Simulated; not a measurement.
# Fe3Mo3C: relaxation and properties, part 2 of 3

The task, for Fe3Mo3C: relax cell and atoms and see whether it has a gap, which orbitals make up the states near it and how charge is shared.

DFT PBE, scalar-relativistic, plane waves, PAW.

## 3. The relaxation

Input file input.yaml:

```yaml
crystal:
  lattice:
    - [0.0, 5.532413, 5.532413]
    - [5.532413, 0.0, 5.532413]
    - [5.532413, 5.532413, 0.0]
  atoms:
    - { symbol: Fe, position: [0.625, 0.125, 0.125], spin: 1.09 }
    - { symbol: Fe, position: [0.125, 0.625, 0.125], spin: 1.09 }
    - { symbol: Fe, position: [0.125, 0.125, 0.625], spin: 1.09 }
    - { symbol: Fe, position: [0.125, 0.125, 0.125], spin: 1.09 }
    - { symbol: Fe, position: [0.230156, 0.92328133, 0.92328133], spin: -0.23 }
    - { symbol: Fe, position: [0.92328133, 0.230156, 0.92328133], spin: -0.23 }
    - { symbol: Fe, position: [0.92328133, 0.92328133, 0.230156], spin: -0.23 }
    - { symbol: Fe, position: [0.92328133, 0.92328133, 0.92328133], spin: -0.23 }
    - { symbol: Fe, position: [0.019844, 0.32671867, 0.32671867], spin: -0.23 }
    - { symbol: Fe, position: [0.32671867, 0.019844, 0.32671867], spin: -0.23 }
    - { symbol: Fe, position: [0.32671867, 0.32671867, 0.019844], spin: -0.23 }
    - { symbol: Fe, position: [0.32671867, 0.32671867, 0.32671867], spin: -0.23 }
    - { symbol: Mo, position: [0.296997, 0.296997, 0.703003] }
    - { symbol: Mo, position: [0.703003, 0.703003, 0.296997] }
    - { symbol: Mo, position: [0.296997, 0.703003, 0.296997] }
    - { symbol: Mo, position: [0.703003, 0.296997, 0.703003] }
    - { symbol: Mo, position: [0.703003, 0.296997, 0.296997] }
    - { symbol: Mo, position: [0.296997, 0.703003, 0.703003] }
    - { symbol: Mo, position: [0.953003, 0.953003, 0.546997] }
    - { symbol: Mo, position: [0.546997, 0.546997, 0.953003] }
    - { symbol: Mo, position: [0.953003, 0.546997, 0.953003] }
    - { symbol: Mo, position: [0.546997, 0.953003, 0.546997] }
    - { symbol: Mo, position: [0.546997, 0.953003, 0.953003] }
    - { symbol: Mo, position: [0.953003, 0.546997, 0.546997] }
    - { symbol: C, position: [0.125, 0.625, 0.625] }
    - { symbol: C, position: [0.625, 0.125, 0.625] }
    - { symbol: C, position: [0.625, 0.625, 0.125] }
    - { symbol: C, position: [0.625, 0.625, 0.625] }
basis:
  ecutwfc: 420
kpoints:
  mp_grid: { grid: [6, 6, 6] }
hamiltonian:
  xc: pbe
scf:
  occupations: { method: gaussian, width: 0.1 }
output:
  forces: true
  stress: true
  eigenvalues: true
  populations: true
magnetization:
  spin_polarized: true
relax:
  adjacent_minimum: "off"
  f_tol: 0.005
  max_steps: 80
  cell: { stress_tol: 0.05 }
```

On the command line:

```sh
$ dft run input.yaml --threads 4 --pin off --max-ram 10240MiB --backend cpu --events-out ev --progress --plain --runs-dir out
```

Standard output:

```text
Warning: RAYON_NUM_THREADS=4 ignored (pool sized by the plan → 4); use --threads N
Engine: dft, aarch64-unknown-linux-gnu
Pseudopotentials: kind: paw
Pseudopotential: Fe, paw, valence charge 16, recommended cutoff 420 eV (normal), Fe.paw
Pseudopotential: Mo, paw, valence charge 14, recommended cutoff 420 eV (normal), Mo.paw
Pseudopotential: C, paw, valence charge 4, recommended cutoff 420 eV (normal), C.paw
Functional definition: PBE
  parameter kappa = 0.804
  parameter beta = 0.06672455060314922
  exchange = pbe_x(kappa = kappa, mu = beta*pi^2/3)
  correlation = pbe_c(beta = beta)
Crystal: 28 atoms, lattice volume = 338.668 Å³
Basis set: ecut = 420 eV, 6615 PW (Γ), exchange–correlation on 108×108×108 points (8 copies of the dense FFT grid, shifted against one another)
Bands: 230, of which v1, the nominal top of the filled ones, is band 188 counted from 1 (187 counted from 0)
Symmetry: 48 space group operations
Space group: Fd-3m (ITA 227), of the structure as read, at distance tolerance 7.0e-5 Å
Magnetic group: BNS 227.128 (UNI 1630), of the structure as read, at distance tolerance 7.0e-5 Å
k-points: 16 of 216
Non-local potential: Fe, projectors of the file, l = 0: 3, l = 1: 2, l = 2: 3, l = 3: 1
Non-local potential: Mo, projectors of the file, l = 0: 3, l = 1: 2, l = 2: 2, l = 3: 1
Non-local potential: C, projectors of the file, l = 0: 2, l = 1: 2, l = 2: 1
PAW form: soft (Blöchl's): semilocal exchange-correlation on the pseudo side does not see the compensation charge
PAW one-centre angular grid: Fe, 590 points (default); XC on 64 Gauss nodes
PAW one-centre angular grid: Mo, 590 points (default); XC on 64 Gauss nodes
PAW one-centre angular grid: C, 110 points (default); XC on 64 Gauss nodes
Initial density: superposition of atomic densities (chi_scale 0.1, normalization cell, long waves kept (reshape's long-wave potential 0.18 eV rms))
Starting moments: Σ|m| = 6.2 μB on 12 of 28 sites
Initial wavefunctions: pseudopotential atomic-orbital guess
Functional: x = pbe(κ = 0.804, μ = 0.2195149727645171), c = pbe(β = 0.06672455060314922)
SCF iter   1: F=—  HF=-114254.951387 eV  |F-HF|=—  |Δ(HF+E_count)|=         —  Δρ=7.27e-2 (↑7.24e-2 ↓7.27e-2)  dr2=1.59e2  dr2_m=8.54e-2  M=2.792 μB ∫|m|=6.048 μB  β_m=0.30  ethr=3.10e-3  ⟨swp⟩=5.0  Hψ=24725  notcnv=0  defer=108
Mixer restart at iter 1: flushing history
preconditioner: auto → Kerker (q_TF=auto, 2.776 Å⁻¹)  [metal: Δε(μ)=0.005 eV  Ē_g=5.541 eV  σ=0.100 eV  W_gap=0.03  n_scr=112 (ndim 8)  ℏωp=27.4 eV  f_vac=0.000  D(μ)=20.20/eV (n_scr^D=180)]
spin=Collinear: Kerker preconditioning applied to the charge; magnetization (m = ρ↑ − ρ↓) channel mixes plain (no charge-response kernel on spin).
SCF iter   2: F=—  HF=-114248.589696 eV  |F-HF|=—  |Δ(HF+E_count)|=    6.36e0  Δρ=4.81e-2 (↑4.78e-2 ↓4.81e-2)  dr2=8.82e1  dr2_m=3.11e-2  M=2.557 μB ∫|m|=6.004 μB  β_m=0.58  ethr=3.10e-3  ⟨swp⟩=2.0  Hψ=11888  notcnv=0  defer=902
SCF iter   3: F=—  HF=-114244.814335 eV  |F-HF|=—  |Δ(HF+E_count)|=    3.78e0  Δρ=1.31e-2 (↑1.30e-2 ↓1.31e-2)  dr2=9.81e0  dr2_m=1.23e-2  M=2.150 μB ∫|m|=5.974 μB  β_m=0.79  ethr=3.10e-3  ⟨swp⟩=4.0  Hψ=15095  notcnv=0  defer=897
SCF iter   4: F=—  HF=-114243.545943 eV  |F-HF|=—  |Δ(HF+E_count)|=    1.27e0  Δρ=5.52e-3 (↑5.52e-3 ↓5.40e-3)  dr2=9.99e-1  dr2_m=9.66e-4  M=2.130 μB ∫|m|=5.960 μB  β_m=0.78  ethr=2.61e-3  ⟨swp⟩=3.5  Hψ=11566  notcnv=0  defer=791
SCF iter   5: F=—  HF=-114243.387482 eV  |F-HF|=—  |Δ(HF+E_count)|=   1.58e-1  Δρ=1.15e-2 (↑1.15e-2 ↓1.15e-2)  dr2=1.89e0  dr2_m=6.13e-4  M=2.161 μB ∫|m|=5.992 μB  β_m=0.59  ethr=2.66e-4  ⟨swp⟩=3.3  Hψ=13296  notcnv=0  defer=791
SCF iter   6: F=—  HF=-114243.479243 eV  |F-HF|=—  |Δ(HF+E_count)|=   9.18e-2  Δρ=5.66e-3 (↑5.66e-3 ↓5.47e-3)  dr2=5.46e-1  dr2_m=4.81e-4  M=2.151 μB ∫|m|=6.007 μB  β_m=0.80  ethr=2.66e-4  ⟨swp⟩=2.4  Hψ=9868  notcnv=0  defer=766
SCF iter   7: F=—  HF=-114243.497054 eV  |F-HF|=—  |Δ(HF+E_count)|=         —  Δρ=1.65e-3 (↑1.65e-3 ↓1.48e-3)  dr2=3.14e-2  dr2_m=3.78e-3  M=2.141 μB ∫|m|=6.185 μB  β_m=0.80  ethr=1.45e-4  ⟨swp⟩=2.0  Hψ=10250  notcnv=0  defer=766
Mixer restart at iter 7: flushing history
SCF iter   8: F=—  HF=-114243.498116 eV  |F-HF|=—  |Δ(HF+E_count)|=   1.06e-3  Δρ=9.31e-4 (↑9.31e-4 ↓8.58e-4)  dr2=7.00e-3  dr2_m=5.61e-4  M=2.126 μB ∫|m|=6.225 μB  β_m=0.75  ethr=8.35e-6  ⟨swp⟩=2.0  Hψ=11346  notcnv=0  defer=766
SCF iter   9: F=—  HF=-114243.497724 eV  |F-HF|=—  |Δ(HF+E_count)|=   3.91e-4  Δρ=1.25e-3 (↑1.25e-3 ↓9.50e-4)  dr2=1.12e-2  dr2_m=2.04e-3  M=2.138 μB ∫|m|=6.318 μB  β_m=0.42  ethr=1.86e-6  ⟨swp⟩=2.1  Hψ=13904  notcnv=0  defer=759
SCF iter  10: F=—  HF=-114243.496196 eV  |F-HF|=—  |Δ(HF+E_count)|=   1.53e-3  Δρ=5.47e-4 (↑5.39e-4 ↓5.47e-4)  dr2=1.49e-3  dr2_m=5.29e-4  M=2.131 μB ∫|m|=6.363 μB  β_m=0.86  ethr=1.86e-6  ⟨swp⟩=2.2  Hψ=12231  notcnv=0  defer=748
SCF iter  11: F=—  HF=-114243.496554 eV  |F-HF|=—  |Δ(HF+E_count)|=   3.58e-4  Δρ=5.97e-4 (↑3.01e-4 ↓5.97e-4)  dr2=1.02e-3  dr2_m=4.74e-4  M=2.134 μB ∫|m|=6.490 μB  β_m=0.93  ethr=3.95e-7  ⟨swp⟩=2.1  Hψ=10208  notcnv=0  defer=746
SCF iter  12: F=—  HF=-114243.496602 eV  |F-HF|=—  |Δ(HF+E_count)|=   4.82e-5  Δρ=5.39e-4 (↑5.39e-4 ↓2.19e-4)  dr2=1.20e-3  dr2_m=1.96e-4  M=2.143 μB ∫|m|=6.564 μB  β_m=0.35  ethr=2.72e-7  ⟨swp⟩=2.0  Hψ=12675  notcnv=0  defer=746
SCF iter  13: F=—  HF=-114243.496470 eV  |F-HF|=—  |Δ(HF+E_count)|=   1.33e-4  Δρ=6.24e-5 (↑5.94e-5 ↓6.24e-5)  dr2=7.64e-5  dr2_m=2.73e-6  M=2.139 μB ∫|m|=6.613 μB  β_m=0.70  ethr=2.72e-7  ⟨swp⟩=2.0  Hψ=10952  notcnv=0  defer=746
SCF iter  14: F=—  HF=-114243.496458 eV  |F-HF|=—  |Δ(HF+E_count)|=   1.20e-5  Δρ=9.83e-5 (↑9.83e-5 ↓8.24e-5)  dr2=6.32e-6  dr2_m=2.48e-5  M=2.140 μB ∫|m|=6.599 μB  β_m=0.85  ethr=2.03e-8  ⟨swp⟩=2.0  Hψ=10250  notcnv=0  defer=746
SCF iter  15: F=—  HF=-114243.496459 eV  |F-HF|=—  |Δ(HF+E_count)|=   1.50e-6  Δρ=1.66e-5 (↑8.58e-6 ↓1.66e-5)  dr2=2.43e-6  dr2_m=1.14e-7  M=2.141 μB ∫|m|=6.640 μB  β_m=0.91  ethr=1.68e-9  ⟨swp⟩=2.4  Hψ=13327  notcnv=0  defer=746
SCF iter  16: F=—  HF=-114243.496459 eV  |F-HF|=—  |Δ(HF+E_count)|=   2.38e-7  Δρ=6.19e-6 (↑6.19e-6 ↓3.86e-6)  dr2=3.05e-7  dr2_m=6.97e-9  M=2.141 μB ∫|m|=6.635 μB  β_m=0.94  ethr=6.47e-10  ⟨swp⟩=2.0  Hψ=10068  notcnv=0  defer=746
SCF iter  17: F=—  HF=-114243.496459 eV  |F-HF|=—  |Δ(HF+E_count)|=   3.86e-8  Δρ=4.88e-6 (↑2.50e-6 ↓4.88e-6)  dr2=1.72e-7  dr2_m=5.22e-9  M=2.141 μB ∫|m|=6.634 μB  β_m=0.97  ethr=8.11e-11  ⟨swp⟩=2.0  Hψ=9822  notcnv=0  defer=746
SCF iter  18: F=—  HF=-114243.496459 eV  |F-HF|=—  |Δ(HF+E_count)|=   2.27e-9  Δρ=1.27e-6 (↑1.10e-6 ↓1.27e-6)  dr2=1.98e-8  dr2_m=3.38e-10  M=2.141 μB ∫|m|=6.635 μB  β_m=0.89  ethr=4.57e-11  ⟨swp⟩=2.0  Hψ=9644  notcnv=0  defer=746
SCF iter  19: F=—  HF=-114243.496459 eV  |F-HF|=—  |Δ(HF+E_count)|=   2.91e-9  Δρ=1.16e-6 (↑1.16e-6 ↓6.91e-7)  dr2=9.96e-9  dr2_m=2.06e-10  M=2.141 μB ∫|m|=6.635 μB  β_m=0.95  ethr=5.27e-12  ⟨swp⟩=2.0  Hψ=13292  notcnv=0  defer=746
SCF iter  20: F=-114243.496459 eV  HF=-114243.496459 eV  |F-HF|=4.35e-8  |Δ(HF+E_count)|=   2.63e-9  Δρ=1.79e-6 (↑1.79e-6 ↓1.75e-6)  dr2=4.50e-8  dr2_m=3.13e-11  M=2.141 μB ∫|m|=6.635 μB  ethr=2.65e-12  ⟨swp⟩=7.7  Hψ=25256  notcnv=0
SCF 1 converged in 20 iterations: F = -114243.496459 eV  dr2 = 4.50e-8
relax step   1: F+E_penalty+E_count = -114243.49645891 eV  Δ(F+E_penalty+E_count) = +0.000e0 eV  max|allowed force component| = 1.382e-1 eV/Å  Δτ_max = 0.0000 Å  P = -2.194 GPa  Ω = 338.668 Å³  (20 SCF iters, dr2 threshold 1.00e-7 eV, accepted)
[... 22 lines left out ...]
relax step   2: F+E_penalty+E_count = -114243.53082926 eV  Δ(F+E_penalty+E_count) = -3.437e-2 eV  max|allowed force component| = 2.586e-2 eV/Å  Δτ_max = 0.0104 Å  P = +0.730 GPa  Ω = 334.979 Å³  energy of the carried Pulay correction = +2.856e-3 eV  (12 SCF iters, dr2 threshold 2.80e-6 eV, accepted)
[... 37 lines left out ...]
relax step   4: F+E_penalty+E_count = -114243.53125036 eV  Δ(F+E_penalty+E_count) = +1.213e-3 eV  max|allowed force component| = 4.877e-2 eV/Å  Δτ_max = 0.0058 Å  P = -0.145 GPa  Ω = 335.976 Å³  energy of the carried Pulay correction = +2.081e-3 eV  (13 SCF iters, dr2 threshold 4.93e-8 eV, rejected (line search))
[... 39 lines left out ...]
relax step   6: F+E_penalty+E_count = -114243.53057592 eV  Δ(F+E_penalty+E_count) = +2.174e-3 eV  max|allowed force component| = 1.031e-3 eV/Å  Δτ_max = 0.0000 Å  P = -0.008 GPa  Ω = 335.881 Å³  stress off target by 7.65e-3 GPa  SCF on the basis re-selected at this cell (its energy is not comparable with the rows above)  (12 SCF iters)
[... 1 line left out ...]
SCF converged after 12 iterations
Magnetization: 2.1481 μB (189.0740 up, 186.9260 down)
Absolute magnetization: 6.7710 μB (∫|ρ↑−ρ↓|, with the PAW one-centre terms)
Spin contamination: 1.3361 ħ² per cell (⟨S²⟩ above its minimum at these occupations)
Per-site moments (μB) at R_I (Å): [(0.9944430741479466, 0.970349051070177), (0.9944430741479473, 0.970349051070177), (0.9944430741479467, 0.970349051070177), (0.9944430741479475, 0.9703490510701775), (-0.2132299752734867, 0.970349051070177), (-0.2132299752734869, 0.970349051070177), (-0.2132299752734872, 0.970349051070177), (-0.21322997527348705, 0.9703490510701778), (-0.21322997527348692, 0.9703490510701772), (-0.21322997527348683, 0.9703490510701772), (-0.21322997527348747, 0.9703490510701773), (-0.21322997527348697, 0.9703490510701775), (-0.0011682814641790515, 0.8772954990222794), (-0.0011682814641793338, 0.8772954990222792), (-0.0011682814641790927, 0.8772954990222797), (-0.0011682814641791092, 0.8772954990222792), (-0.0011682814641790682, 0.8772954990222797), (-0.0011682814641791341, 0.8772954990222792), (-0.0011682814641792826, 0.8772954990222802), (-0.0011682814641791278, 0.8772954990222789), (-0.0011682814641791315, 0.8772954990222802), (-0.001168281464179387, 0.8772954990222787), (-0.0011682814641795635, 0.8772954990222802), (-0.001168281464179136, 0.8772954990222787), (-0.0031767006491379857, 0.8772954990222787), (-0.003176700649138186, 0.8772954990222787), (-0.0031767006491378114, 0.8772954990222789), (-0.003176700649138165, 0.8772954990222792)]
Free energy (F): -114243.530576 eV
Harris-Foulkes:  -114243.530576 eV  (|F-HF|=2.91e-11)
Internal energy: -114243.414791 eV  (E = F + TS)
E sigma→0 (E₀):  -114243.472683 eV
Entropy (-TS):   -0.115785 eV (-4.135 meV/atom)
Fermi energy:    20.324593 eV
--- Per-component energies (eV) ---
  E_band       = -2887.225689
  E_kinetic    = 9903.233585
  E_local      = -40928.745496  (includes V_loc(G=0)·N_el)
  E_nonlocal   = 4367.859873
  E_hartree    = 16946.161249
  E_xc         = -3831.907251
  E_vxc        = -4839.716933  (∫ρ·V_xc dr)
  E_paw        = -55167.568691  (= ΣΔE_a)
  E_vpaw       = -5282.190788  (= ΣTr[D̂ρ^β])
  E_aug_tail   = 0.010900  (compensation charges beyond the density's cutoff)
  E_ewald      = -45532.458960
  E_smearing   = -0.115785  (= −TS)
  E_closure    = -0.000000  (closes the sum)
  Σ components = -114243.530576   (vs F -114243.530576, Δ=0.00e0)
--- Forces (eV/Å), atoms counted from 1 ---
  atom   1  Fe     0.00000000    -0.00000000     0.00000000
  atom   2  Fe     0.00000000    -0.00000000     0.00000000
  atom   3  Fe     0.00000000    -0.00000000     0.00000000
  atom   4  Fe     0.00000000    -0.00000000    -0.00000000
  atom   5  Fe     0.00039568    -0.00039568    -0.00039568
  atom   6  Fe    -0.00039568     0.00039568    -0.00039568
  atom   7  Fe    -0.00039568    -0.00039568     0.00039568
  atom   8  Fe     0.00039568     0.00039568     0.00039568
  atom   9  Fe    -0.00039568     0.00039568     0.00039568
  atom  10  Fe     0.00039568    -0.00039568     0.00039568
  atom  11  Fe     0.00039568     0.00039568    -0.00039568
  atom  12  Fe    -0.00039568    -0.00039568    -0.00039568
  atom  13  Mo    -0.00000000     0.00000000     0.00103102
  atom  14  Mo     0.00000000    -0.00000000    -0.00103102
  atom  15  Mo    -0.00000000     0.00103102     0.00000000
  atom  16  Mo     0.00000000    -0.00103102     0.00000000
  atom  17  Mo     0.00103102     0.00000000     0.00000000
  atom  18  Mo    -0.00103102    -0.00000000     0.00000000
  atom  19  Mo     0.00000000    -0.00000000    -0.00103102
  atom  20  Mo    -0.00000000     0.00000000     0.00103102
  atom  21  Mo     0.00000000    -0.00103102    -0.00000000
  atom  22  Mo    -0.00000000     0.00103102    -0.00000000
  atom  23  Mo    -0.00103102    -0.00000000    -0.00000000
  atom  24  Mo     0.00103102     0.00000000    -0.00000000
  atom  25  C      0.00000000     0.00000000    -0.00000000
  atom  26  C      0.00000000    -0.00000000    -0.00000000
  atom  27  C      0.00000000    -0.00000000    -0.00000000
  atom  28  C      0.00000000    -0.00000000     0.00000000
  max |Σ_I F_I| component: 1.76e-17 eV/Å
--- Stress (GPa, compression-positive) ---
       -0.007651      -0.000000       0.000000
       -0.000000      -0.007651       0.000000
        0.000000       0.000000      -0.007651
  P = ⅓ Tr σ = -0.0077 GPa (-0.077 kbar)
--- Band table (eV; the first three rows and the last of 32) ---
[... 4 lines left out ...]
--- Relaxed structure (5 steps of the walk, 4 accepted, 1 SCFs on fresh bases) ---
  F+E_penalty+E_count = -114243.53057592 eV   max|allowed force component| = 1.031e-3 eV/Å   (the final SCF, on the basis selected at the relaxed cell)
  cell:  # Å, volume = 335.8808 Å³
    - [2.8661467685037693e-35, 5.517196039719216, 5.517196039719216]
    - [5.517196039719216, -3.630452573438108e-34, 5.517196039719216]
    - [5.517196039719216, 5.517196039719216, -2.770608542886977e-34]
  atoms:
    - { symbol: Fe, position: [0.625, 0.125, 0.125] }
    - { symbol: Fe, position: [0.125, 0.625, 0.125] }
    - { symbol: Fe, position: [0.125, 0.125, 0.625] }
    - { symbol: Fe, position: [0.125, 0.125, 0.125] }
    - { symbol: Fe, position: [0.2315030071505053, 0.9228323309498314, 0.9228323309498314] }
    - { symbol: Fe, position: [0.9228323309498314, 0.2315030071505053, 0.9228323309498314] }
    - { symbol: Fe, position: [0.9228323309498314, 0.9228323309498314, 0.2315030071505053] }
    - { symbol: Fe, position: [0.9228323309498314, 0.9228323309498314, 0.9228323309498314] }
    - { symbol: Fe, position: [0.01849699284949463, 0.3271676690501685, 0.3271676690501685] }
    - { symbol: Fe, position: [0.3271676690501685, 0.01849699284949463, 0.3271676690501685] }
    - { symbol: Fe, position: [0.3271676690501685, 0.3271676690501685, 0.01849699284949463] }
    - { symbol: Fe, position: [0.3271676690501685, 0.3271676690501685, 0.3271676690501685] }
    - { symbol: Mo, position: [0.2981950822668205, 0.2981950822668205, 0.7018049177331795] }
    - { symbol: Mo, position: [0.7018049177331794, 0.7018049177331794, 0.29819508226682057] }
    - { symbol: Mo, position: [0.2981950822668205, 0.7018049177331795, 0.29819508226682045] }
    - { symbol: Mo, position: [0.7018049177331794, 0.29819508226682057, 0.7018049177331793] }
    - { symbol: Mo, position: [0.7018049177331795, 0.2981950822668205, 0.29819508226682045] }
    - { symbol: Mo, position: [0.29819508226682057, 0.7018049177331794, 0.7018049177331793] }
    - { symbol: Mo, position: [0.9518049177331794, 0.9518049177331794, 0.5481950822668208] }
    - { symbol: Mo, position: [0.5481950822668205, 0.5481950822668205, 0.9518049177331798] }
    - { symbol: Mo, position: [0.9518049177331794, 0.5481950822668208, 0.9518049177331794] }
    - { symbol: Mo, position: [0.5481950822668205, 0.9518049177331798, 0.5481950822668206] }
    - { symbol: Mo, position: [0.5481950822668208, 0.9518049177331794, 0.9518049177331794] }
    - { symbol: Mo, position: [0.9518049177331798, 0.5481950822668205, 0.5481950822668206] }
    - { symbol: C, position: [0.1250000000000001, 0.6249999999999999, 0.6249999999999999] }
    - { symbol: C, position: [0.6249999999999999, 0.1250000000000001, 0.6249999999999999] }
    - { symbol: C, position: [0.6249999999999999, 0.6249999999999999, 0.1250000000000001] }
    - { symbol: C, position: [0.6249999999999999, 0.6249999999999999, 0.6249999999999999] }
--- Löwdin populations: 28 sites ---
  site symbol       q [e]    m [muB]
     0     Fe     15.6962     1.0189
     1     Fe     15.6962     1.0189
     2     Fe     15.6962     1.0189
     3     Fe     15.6962     1.0189
     4     Fe     15.7451    -0.2178
     5     Fe     15.7451    -0.2178
     6     Fe     15.7451    -0.2178
     7     Fe     15.7451    -0.2178
     8     Fe     15.7451    -0.2178
     9     Fe     15.7451    -0.2178
    10     Fe     15.7451    -0.2178
    11     Fe     15.7451    -0.2178
    12     Mo     13.7999    -0.0070
    13     Mo     13.7999    -0.0070
    14     Mo     13.7999    -0.0070
    15     Mo     13.7999    -0.0070
    16     Mo     13.7999    -0.0070
    17     Mo     13.7999    -0.0070
    18     Mo     13.7999    -0.0070
    19     Mo     13.7999    -0.0070
    20     Mo     13.7999    -0.0070
    21     Mo     13.7999    -0.0070
    22     Mo     13.7999    -0.0070
    23     Mo     13.7999    -0.0070
    24      C      4.6367    -0.0104
    25      C      4.6367    -0.0104
    26      C      4.6367    -0.0104
    27      C      4.6367    -0.0104
  spilling = 0.008270 (of n_electrons = 376.000000)
```

Run time: 13 min. Hardware: 4 threads of Arm Neoverse V1, shared host; peak memory 3 GiB.

Step by step:

| step | E - E(step 1) (eV/cell) | largest force component (eV/Å) | pressure (GPa) | volume (Å³) |
| --- | --- | --- | --- | --- |
| 1 | 0.0000 | 0.1382 | -2.19 | 338.67 |
| 2 | -0.0344 | 0.0259 | 0.73 | 334.98 |
| 3 | -0.0360 | 0.0206 | 0.14 | 335.73 |
| 4 | -0.0348 | 0.0488 | -0.15 | 335.98 |
| 5 | -0.0363 | 0.0011 | 0.00 | 335.88 |
| 6 | -0.0341 | 0.0010 | -0.01 | 335.88 |

Step 1 is the start. Step 6 repeats the geometry before it on a plane-wave basis chosen anew for that cell, so its energy need not be comparable with the rows above. Step 4 was tried and not accepted.

|  | before | after | change |
| --- | --- | --- | --- |
| a (Å) | 7.824 | 7.802 | -0.3 % |
| b (Å) | 7.824 | 7.802 | -0.3 % |
| c (Å) | 7.824 | 7.802 | -0.3 % |
| volume (Å³/atom) | 12.10 | 12.00 | -0.8 % |
| shortest distance (Å) | 2.138 | 2.127 | -0.5 % |
| space group (0.01 Å) | Fd-3m | Fd-3m | same |

The run keeps the 48 symmetry operations of the start, so it could not have lowered the symmetry.

By site:

```tsv
atom	moment in the atom's sphere (μB)	Löwdin electrons
Fe1	0.99	15.70
Fe2	0.99	15.70
Fe3	0.99	15.70
Fe4	0.99	15.70
Fe5	-0.21	15.75
Fe6	-0.21	15.75
Fe7	-0.21	15.75
Fe8	-0.21	15.75
Fe9	-0.21	15.75
Fe10	-0.21	15.75
Fe11	-0.21	15.75
Fe12	-0.21	15.75
Mo13	0.00	13.80
Mo14	0.00	13.80
Mo15	0.00	13.80
Mo16	0.00	13.80
Mo17	0.00	13.80
Mo18	0.00	13.80
Mo19	0.00	13.80
Mo20	0.00	13.80
Mo21	0.00	13.80
Mo22	0.00	13.80
Mo23	0.00	13.80
Mo24	0.00	13.80
C25	0.00	4.64
C26	0.00	4.64
C27	0.00	4.64
C28	0.00	4.64
```

The Löwdin counts miss 3.11 of the 376 electrons, which the atomic orbitals do not span, so they are no charges.

(Continued in part 3 of 3.)
